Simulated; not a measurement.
# C2H6GeS: a spread of methods and bases, part 2 of 2

Gaussian basis; the settings change from run to run. The steps go on from the part before.

**9. PBE-QIDH/aug-cc-pVDZ**

Input file in.yaml:

```yaml
crystal:
  periodic: [false, false, false]
  atoms:
    - {symbol: C, position_ang: [-1.133200, 1.877628, 0.436415]}
    - {symbol: C, position_ang: [-0.170272, 1.028951, 0.101087]}
    - {symbol: S, position_ang: [-0.309131, -0.093334, -1.245326]}
    - {symbol: Ge, position_ang: [0.805680, -1.817596, -0.395307]}
    - {symbol: H, position_ang: [-2.094929, 1.879573, -0.063384]}
    - {symbol: H, position_ang: [-0.970709, 2.607069, 1.221216]}
    - {symbol: H, position_ang: [0.787002, 1.045023, 0.615242]}
    - {symbol: H, position_ang: [1.021167, -2.794040, -1.557254]}
    - {symbol: H, position_ang: [0.001610, -2.480981, 0.733896]}
    - {symbol: H, position_ang: [2.146082, -1.303494, 0.156316]}
basis:
  gaussian: {orbitals: aug-cc-pVDZ}
hamiltonian: {xc: {name: PBE-QIDH}}
```

On the command line:

```console
$ dft run in.yaml --threads 4 --pin off --events-out ev --progress --plain --max-ram 10444MiB
```

What it wrote:

```text
Functional definition: PBE-QIDH
  name "PBE-QIDH"
  cite "Brémond, Sancho-García, Pérez-Jiménez & Adamo, J. Chem. Phys. 141, 031101 (2014) doi:10.1063/1.4890314"
  cite "Perdew, Burke & Ernzerhof, Phys. Rev. Lett. 77, 3865 (1996) doi:10.1103/PhysRevLett.77.3865"
  parameter a = 3^(-1/3)
  parameter c = 1/3
  exchange = (1 - a)*pbe_x + a*exact_x
  correlation = (1 - c)*pbe_c + c*(mp2_os + mp2_ss)
1668 factors; integrals over basis functions are off by at most 5.4e-4 eV
mean field evaluation 1: about -69488.2572 eV, gradient 3.4e1 eV
mean field evaluation 2: about -69488.2791 eV, gradient 3.4e1 eV
mean field evaluation 4: about -69491.5064 eV, gradient 2.4e0 eV
mean field evaluation 8: about -69491.5361 eV, gradient 1.7e-1 eV
mean field evaluation 16: about -69491.5363 eV, gradient 1.3e-4 eV
mean field -69491.53634898 eV, -2553.7668577699 hartree, gradient 2.6e-6 eV, S^2 0.000000; 0 other end points of the search recorded, 0 dependent functions left out
16 core orbitals not correlated: weight in the atoms' cores, before any rotation towards them, 1.000 or more for the frozen orbitals, at most 0.000 for the correlated occupied ones
reference -69491.53637565 eV, -2553.7668587499 hartree; 17, 17 occupied and 130, 130 virtual orbitals, 1668 factors
second order -17.16584751 eV of doubles, -0.00000000 eV of singles
Total energy: -69497.25832482 eV, -2553.9771365034 hartree
```

Run time: 3.8 s. Hardware: 4 threads of Intel Xeon 6975P-C, shared host.

**10. PBE0-DH/STO-3G**

This run has charge +1, multiplicity 2, atoms shaken by 0.08 Å, a grid of angular degree 11.

Input file in.yaml:

```yaml
crystal:
  periodic: [false, false, false]
  atoms:
    - {symbol: C, position_ang: [-1.065040, 1.957971, 0.328659]}
    - {symbol: C, position_ang: [-0.204945, 0.998326, 0.116591]}
    - {symbol: S, position_ang: [-0.413873, 0.037298, -1.359026]}
    - {symbol: Ge, position_ang: [0.828096, -1.953533, -0.386816]}
    - {symbol: H, position_ang: [-2.024878, 1.760497, -0.012348]}
    - {symbol: H, position_ang: [-0.816002, 2.622998, 1.272341]}
    - {symbol: H, position_ang: [0.744586, 0.930649, 0.566809]}
    - {symbol: H, position_ang: [0.942630, -2.736783, -1.607410]}
    - {symbol: H, position_ang: [0.056265, -2.536068, 0.616204]}
    - {symbol: H, position_ang: [2.075549, -1.265293, 0.288113]}
basis:
  gaussian: {orbitals: STO-3G, final_grid: {core_spheres: 5, valence_spheres: 4, degree: 11}}
total_charge: 1
magnetization: {spin_polarized: true, initial_magnetization: 1}
hamiltonian: {xc: {name: PBE0-DH}}
output: {forces: true}
```

Launched as before.

What it wrote:

```text
Functional definition: PBE0-DH
  name "PBE0-DH"
  cite "Brémond & Adamo, J. Chem. Phys. 135, 024106 (2011) doi:10.1063/1.3604569"
  cite "Perdew, Burke & Ernzerhof, Phys. Rev. Lett. 77, 3865 (1996) doi:10.1103/PhysRevLett.77.3865"
  parameter a = 1/2
  parameter c = 1/8
  exchange = (1 - a)*pbe_x + a*exact_x
  correlation = (1 - c)*pbe_c + c*(mp2_os + mp2_ss)
501 factors; integrals over basis functions are off by at most 3.8e-5 eV
mean field evaluation 1: about -68704.9095 eV, gradient 1.1e1 eV
mean field evaluation 2: about -68704.9100 eV, gradient 1.1e1 eV
mean field evaluation 4: about -68706.2677 eV, gradient 1.4e0 eV
mean field evaluation 8: about -68706.3269 eV, gradient 1.8e-1 eV
mean field evaluation 16: about -68706.3285 eV, gradient 7.5e-4 eV
mean field -68706.32854248 eV, -2524.9110031140 hartree, gradient 4.2e-6 eV, S^2 0.805403; 0 other end points of the search recorded, 0 dependent functions left out
16 core orbitals not correlated: weight in the atoms' cores, before any rotation towards them, 1.000 or more for the frozen orbitals, at most 0.000 for the correlated occupied ones
reference -68706.32856749 eV, -2524.9110040332 hartree; 17, 16 occupied and 10, 11 virtual orbitals, 501 factors
second order -6.38009262 eV of doubles, -0.00000000 eV of singles
the calculation of the forces begins
Total energy: -68707.12607907 eV, -2524.9403120431 hartree
Atom 0 at    -1.065040     1.957971     0.328659 Å, force     1.313789     2.791067     5.634842 eV/Å
Atom 1 at    -0.204945     0.998326     0.116591 Å, force     1.088726    -1.754818    -3.564028 eV/Å
Atom 2 at    -0.413873     0.037298    -1.359026 Å, force     1.289344    -2.543367     2.166732 eV/Å
Atom 3 at     0.828096    -1.953533    -0.386816 Å, force     1.295960     2.052346    -0.914115 eV/Å
Atom 4 at    -2.024878     1.760497    -0.012348 Å, force    -3.107368     1.029598    -1.313400 eV/Å
Atom 5 at    -0.816002     2.622998     1.272341 Å, force    -1.256179    -1.137330    -2.580970 eV/Å
Atom 6 at     0.744586     0.930649     0.566809 Å, force     1.692676    -0.080725     1.144660 eV/Å
Atom 7 at     0.942630    -2.736783    -1.607410 Å, force     0.211460     0.493479     0.670446 eV/Å
Atom 8 at     0.056265    -2.536068     0.616204 Å, force    -0.632023     0.105837     0.155466 eV/Å
Atom 9 at     2.075549    -1.265293     0.288113 Å, force    -1.896384    -0.956087    -1.399633 eV/Å
Dipole moment:    -0.135539     0.377580     0.070287 e Å
```

It took 0.7 s on 4 threads of Intel Xeon 6975P-C, shared host.

Largest force 6.424 eV/Å, ⟨S²⟩ 0.805.

**11. The runs in one table**

```tsv
level	charge	multiplicity	geometry	functions	energy (eV)	time
B97/cc-pVDZ	0	1	shaken	103	-69517.232	2 s
PBE0-DH/cc-pVTZ	0	3	shaken	221	-69503.337	15 s
B97M-V/aug-cc-pVDZ	1	2	shaken	163	-69502.616	31 s
wB97X/aug-cc-pVTZ	-1	2	shaken	339	-69520.378	62 s
BLYP/def2-TZVPP	0	1	relaxed	236	-69527.006	1.8 s
B97/def2-SVP	0	1	relaxed	108	-69508.071	0.5 s
BLYP/ANO-RCC-VTZP	0	1	scaled	221	-70152.176	3.4 s
PBE-QIDH/aug-cc-pVDZ	0	1	relaxed	163	-69497.258	3.8 s
PBE0-DH/STO-3G	1	2	shaken	43	-68707.126	0.7 s
```

**12. Results**

What follows sums up all 2 parts.

| quantity | value |
| --- | --- |
| runs | 9 |
| quickest | B97/def2-SVP, 0.5 s |
| slowest | wB97X/aug-cc-pVTZ, 62 s |
| spread of total energies, same state and geometry | 29.7 eV |

What this shows: Run time spans a factor of 124, from B97/def2-SVP to wB97X/aug-cc-pVTZ. The jobs differ in tasks and options as well as level. The totals spread over 30 eV; they can't be compared across methods or bases. At the PBE0-D4/def2-TZVP geometry and in the same state, the sound runs without point charges leave forces up to 0.65 eV/Å (BLYP/def2-TZVPP), against 19.6 eV/Å where the atoms were moved.
